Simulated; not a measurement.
# FH5SSi2: single points with varied inputs, part 2 of 2

Gaussian basis; the settings change from run to run.

### Step 7. RPBE/STO-3G

Options: high accuracy.

The input, in.yaml:

```yaml
crystal:
  periodic: [false, false, false]
  atoms:
    - {symbol: F, position_ang: [-1.222452, 1.451004, -1.017904]}
    - {symbol: Si, position_ang: [0.318073, 1.022591, -0.834759]}
    - {symbol: Si, position_ang: [0.331614, -1.012493, 0.326022]}
    - {symbol: S, position_ang: [-0.900455, -0.799616, 2.065710]}
    - {symbol: H, position_ang: [0.925268, 0.935015, -2.188929]}
    - {symbol: H, position_ang: [0.996332, 2.088128, -0.054034]}
    - {symbol: H, position_ang: [1.692516, -1.316829, 0.839242]}
    - {symbol: H, position_ang: [-0.112850, -2.135925, -0.543019]}
    - {symbol: H, position_ang: [-1.939546, -0.278074, 1.390572]}
basis:
  gaussian: {orbitals: STO-3G}
hamiltonian: {xc: {name: RPBE}}
accuracy: high
output: {forces: true}
```

Command:

```bash
$ dft run in.yaml --threads 2 --pin off --events-out ev --progress --plain --max-ram 4352MiB
```

Output, cut to the lines that bear on the results:

```text
Functional definition: RPBE
  name "RPBE"
  cite "Hammer, Hansen & Nørskov, Phys. Rev. B 59, 7413 (1999) doi:10.1103/PhysRevB.59.7413"
  cite "Perdew, Burke & Ernzerhof, Phys. Rev. Lett. 77, 3865 (1996) doi:10.1103/PhysRevLett.77.3865"
[...]
735 factors; integrals over basis functions are off by at most 2.9e-8 eV
[...]
mean field -29044.90602631 eV, -1067.3806091223 hartree, gradient 3.5e-8 eV, S^2 0.000000; 0 other end points of the search recorded, 0 dependent functions left out
[...]
reference -29044.90602856 eV, -1067.3806092053 hartree; 29, 29 occupied and 8, 8 virtual orbitals, 735 factors
Total energy: -29044.90602856 eV, -1067.3806092053 hartree
Atom 0 at    -1.222452     1.451004    -1.017904 Å, force    -2.194974     0.751288    -0.318990 eV/Å
Atom 1 at     0.318073     1.022591    -0.834759 Å, force     2.011753    -1.069609     0.336682 eV/Å
Atom 2 at     0.331614    -1.012493     0.326022 Å, force     0.549840     0.414638    -0.367909 eV/Å
Atom 3 at    -0.900455    -0.799616     2.065710 Å, force     0.576181    -0.500601     0.664289 eV/Å
Atom 4 at     0.925268     0.935015    -2.188929 Å, force     0.042528     0.040549     0.350865 eV/Å
Atom 5 at     0.996332     2.088128    -0.054034 Å, force     0.017372    -0.260068    -0.225973 eV/Å
Atom 6 at     1.692516    -1.316829     0.839242 Å, force    -0.536380    -0.020621    -0.249489 eV/Å
Atom 7 at    -0.112850    -2.135925    -0.543019 Å, force     0.191463     0.321847     0.295605 eV/Å
Atom 8 at    -1.939546    -0.278074     1.390572 Å, force    -0.657782     0.322576    -0.485080 eV/Å
Dipole moment:     0.055394     0.024998    -0.196082 e Å
```

Run time: 2.3 s. Hardware: 2 threads of Arm Neoverse V1, shared host.

Largest force 2.342 eV/Å, dipole 0.99 D.

### Step 8. r2SCAN/def2-TZVPP

Options: D3(BJ) dispersion.

Edit in.yaml of step 7 so:

```diff
@@ -13,5 +13,4 @@
 basis:
-  gaussian: {orbitals: STO-3G}
-hamiltonian: {xc: {name: RPBE}}
-accuracy: high
+  gaussian: {orbitals: def2-TZVPP}
+hamiltonian: {xc: {name: r2SCAN}, dispersion: d3bj}
 output: {forces: true}
```

Launched as before.

Output, cut to the lines that bear on the results:

```text
Warning: the engine holds no damping parameters fitted to this dispersion correction and functional, so the run takes those fitted to r2scan beside the three-body term, which d3bj leaves out (hamiltonian.dispersion, under Limitations)
Functional definition: r2SCAN
  name "r2SCAN"
  cite "Furness, Kaplan, Ning, Perdew & Sun, J. Phys. Chem. Lett. 11, 8208 (2020) doi:10.1021/acs.jpclett.0c02405"
  cite "Furness, Kaplan, Ning, Perdew & Sun, J. Phys. Chem. Lett. 11, 9248 (2020) doi:10.1021/acs.jpclett.0c03077"
  parent r2scan
[...]
1311 factors; their error is unknown
[...]
mean field -29390.03431734 eV, -1080.0638398815 hartree, gradient 2.5e-5 eV, S^2 0.000000; 0 other end points of the search recorded, 0 dependent functions left out
[...]
reference -29390.03433027 eV, -1080.0638403565 hartree; 29, 29 occupied and 198, 198 virtual orbitals, 1311 factors
Total energy: -29390.09732570 eV, -1080.0661553960 hartree
Atom 0 at    -1.222452     1.451004    -1.017904 Å, force    -0.046765     0.006912     0.000836 eV/Å
Atom 1 at     0.318073     1.022591    -0.834759 Å, force     0.054252    -0.001821    -0.007323 eV/Å
Atom 2 at     0.331614    -1.012493     0.326022 Å, force     0.039360    -0.005188    -0.048697 eV/Å
Atom 3 at    -0.900455    -0.799616     2.065710 Å, force    -0.027285     0.003502     0.060308 eV/Å
Atom 4 at     0.925268     0.935015    -2.188929 Å, force    -0.001642     0.008764     0.020521 eV/Å
Atom 5 at     0.996332     2.088128    -0.054034 Å, force    -0.003158    -0.016756    -0.016001 eV/Å
Atom 6 at     1.692516    -1.316829     0.839242 Å, force    -0.021891    -0.004182    -0.008849 eV/Å
Atom 7 at    -0.112850    -2.135925    -0.543019 Å, force     0.014166     0.004685     0.005964 eV/Å
Atom 8 at    -1.939546    -0.278074     1.390572 Å, force    -0.007037     0.004084    -0.006758 eV/Å
Dipole moment:     0.176761    -0.042350    -0.139892 e Å
```

Wall time 7.5 s (2 threads of Arm Neoverse V1, shared host).

Largest force 0.066 eV/Å, dipole 1.10 D.

### Step 9. B97M-V/aug-cc-pVTZ

Edit in.yaml of step 8 so:

```diff
@@ -13,4 +13,4 @@
 basis:
-  gaussian: {orbitals: def2-TZVPP}
-hamiltonian: {xc: {name: r2SCAN}, dispersion: d3bj}
+  gaussian: {orbitals: aug-cc-pVTZ}
+hamiltonian: {xc: {name: B97M-V}}
 output: {forces: true}
```

Same command.

Output, cut to the lines that bear on the results:

```text
Functional definition: B97M-V
  name "B97M-V"
  cite "Mardirossian & Head-Gordon, J. Chem. Phys. 142, 074111 (2015) doi:10.1063/1.4907719"
  cite "Becke, J. Chem. Phys. 107, 8554 (1997) doi:10.1063/1.475007"
  cite "Vydrov & Van Voorhis, J. Chem. Phys. 133, 244103 (2010) doi:10.1063/1.3521275"
  # Of w^i u^j: cxij and so on, Table III.
[...]
  gx(w, u) = cx00 + cx01*u + cx02*u^2 + (cx10 + cx11*u)*w
  gss(w, u) = css00 + css02*u^2 + css10*w + (css32*w^3 + css42*w^4)*u^2
  gos(w, u) = cos00 + cos01*u + cos03*u^3 + cos10*w + cos32*w^3*u^2
[...]
      + integral(e_c_pw_mod_opposite_spin*gos(b97_w_opposite, b97_u_opposite)) + vv10(b, c)
1531 factors; their error is unknown
[...]
mean field -29385.78717863 eV, -1079.9077604128 hartree, gradient 3.7e-5 eV, S^2 0.000000; 0 other end points of the search recorded, 0 dependent functions left out
[...]
Total energy: -29385.78727992 eV, -1079.9077641351 hartree
Atom 0 at    -1.222452     1.451004    -1.017904 Å, force    -0.032399     0.005176     0.003311 eV/Å
Atom 1 at     0.318073     1.022591    -0.834759 Å, force     0.037860    -0.044210     0.006445 eV/Å
Atom 2 at     0.331614    -1.012493     0.326022 Å, force     0.030444     0.042104    -0.034668 eV/Å
Atom 3 at    -0.900455    -0.799616     2.065710 Å, force    -0.074115     0.023096     0.032990 eV/Å
Atom 4 at     0.925268     0.935015    -2.188929 Å, force     0.004225     0.013143     0.007287 eV/Å
Atom 5 at     0.996332     2.088128    -0.054034 Å, force     0.001483    -0.001209    -0.012619 eV/Å
Atom 6 at     1.692516    -1.316829     0.839242 Å, force     0.000807    -0.008705    -0.014948 eV/Å
Atom 7 at    -0.112850    -2.135925    -0.543019 Å, force     0.008816    -0.013725    -0.013918 eV/Å
Atom 8 at    -1.939546    -0.278074     1.390572 Å, force     0.022880    -0.015669     0.026120 eV/Å
Dipole moment:     0.160765    -0.047788    -0.118257 e Å
```

It took 32 s on 2 threads of Arm Neoverse V1, shared host; peak memory 0.61 GiB.

Largest force 0.084 eV/Å, dipole 0.99 D.

### Step 10. revPBE0/aug-pcseg-2

This run has D3(BJ) with three-body dispersion.

Edit in.yaml of step 9 so:

```diff
@@ -13,4 +13,3 @@
 basis:
-  gaussian: {orbitals: aug-cc-pVTZ}
-hamiltonian: {xc: {name: B97M-V}}
-output: {forces: true}
+  gaussian: {orbitals: aug-pcseg-2}
+hamiltonian: {xc: {name: revPBE0}, dispersion: d3bjatm}
```

Same command.

Output:

```text
Functional definition: revPBE0
  name "revPBE0"
  cite "Zhang & Yang, Phys. Rev. Lett. 80, 890 (1998) doi:10.1103/PhysRevLett.80.890"
  cite "Adamo & Barone, J. Chem. Phys. 110, 6158 (1999) doi:10.1063/1.478522"
  cite "Perdew, Burke & Ernzerhof, Phys. Rev. Lett. 77, 3865 (1996) doi:10.1103/PhysRevLett.77.3865"
  parameter a = 0.25
  parameter kappa = 1.245
  parameter beta = 0.06672455060314922
  exchange = (1 - a)*pbe_x(kappa = kappa, mu = beta*pi^2/3) + a*exact_x
  correlation = pbe_c(beta = beta)
1523 factors; their error is unknown
mean field evaluation 1: about -29385.8586 eV, gradient 3.2e1 eV
mean field evaluation 2: about -29384.5556 eV, gradient 4.6e1 eV
mean field evaluation 4: about -29387.5684 eV, gradient 1.2e0 eV
mean field evaluation 8: about -29387.7106 eV, gradient 2.1e-2 eV
mean field -29387.71064379 eV, -1079.9784464535 hartree, gradient 4.4e-5 eV, S^2 0.000000; 0 other end points of the search recorded, 0 dependent functions left out
reference -29387.71071561 eV, -1079.9784490929 hartree; 29, 29 occupied and 282, 282 virtual orbitals, 1523 factors
Total energy: -29388.17721712 eV, -1079.9955927073 hartree
```

Run time: 8.5 s. Hardware: 2 threads of Arm Neoverse V1, shared host; peak memory 0.76 GiB.

### Step 11. All runs side by side

| level | charge | multiplicity | geometry | functions | energy (eV) | time |
| --- | --- | --- | --- | --- | --- | --- |
| SVWN5/def2-mTZVPP | 0 | 1 | relaxed | 130 | -29274.401 | 6.5 s |
| B2PLYP/def2-mTZVPP | 0 | 1 | shaken | 130 | -29372.915 | 11 s |
| SPW92/6-31G | 0 | 3 | relaxed | 58 | -29262.173 | 2.2 s |
| r2SCAN0/def2-TZVP | 0 | 1 | shaken | 172 | -29387.992 | 6.5 s |
| B2GP-PLYP/x2c-TZVPPall | 0 | 1 | relaxed | 227 | -29442.816 | 15 s |
| RPBE/STO-3G | 0 | 1 | relaxed | 37 | -29044.906 | 2.3 s |
| r2SCAN/def2-TZVPP | 0 | 1 | relaxed | 227 | -29390.097 | 7.5 s |
| B97M-V/aug-cc-pVTZ | 0 | 1 | relaxed | 311 | -29385.787 | 32 s |
| revPBE0/aug-pcseg-2 | 0 | 1 | relaxed | 311 | -29388.177 | 8.5 s |

### Step 12. Outcome

What follows sums up all 2 parts.

| quantity | value |
| --- | --- |
| runs | 9 |
| quickest | SPW92/6-31G, 2.2 s |
| slowest | B97M-V/aug-cc-pVTZ, 32 s |
| spread of total energies, same state and geometry | 397.9 eV |
| dipole, same state and geometry | 0.99 to 1.31 D |

Run time spans a factor of 15, from SPW92/6-31G to B97M-V/aug-cc-pVTZ. The jobs differ in tasks and options as well as level. The totals spread over 398 eV; they can't be compared across methods or bases. Some of these runs are scalar-relativistic and others not, which shifts the totals of all-electron atoms past neon by eV; core potentials, where a basis has them, take the core out of the total altogether. At the PBE0-D4/def2-TZVP geometry and in the same state, runs without warnings or point charges leave forces up to 2.34 eV/Å (RPBE/STO-3G). At that geometry and state the dipole changes by 33 % between the lowest and highest value.
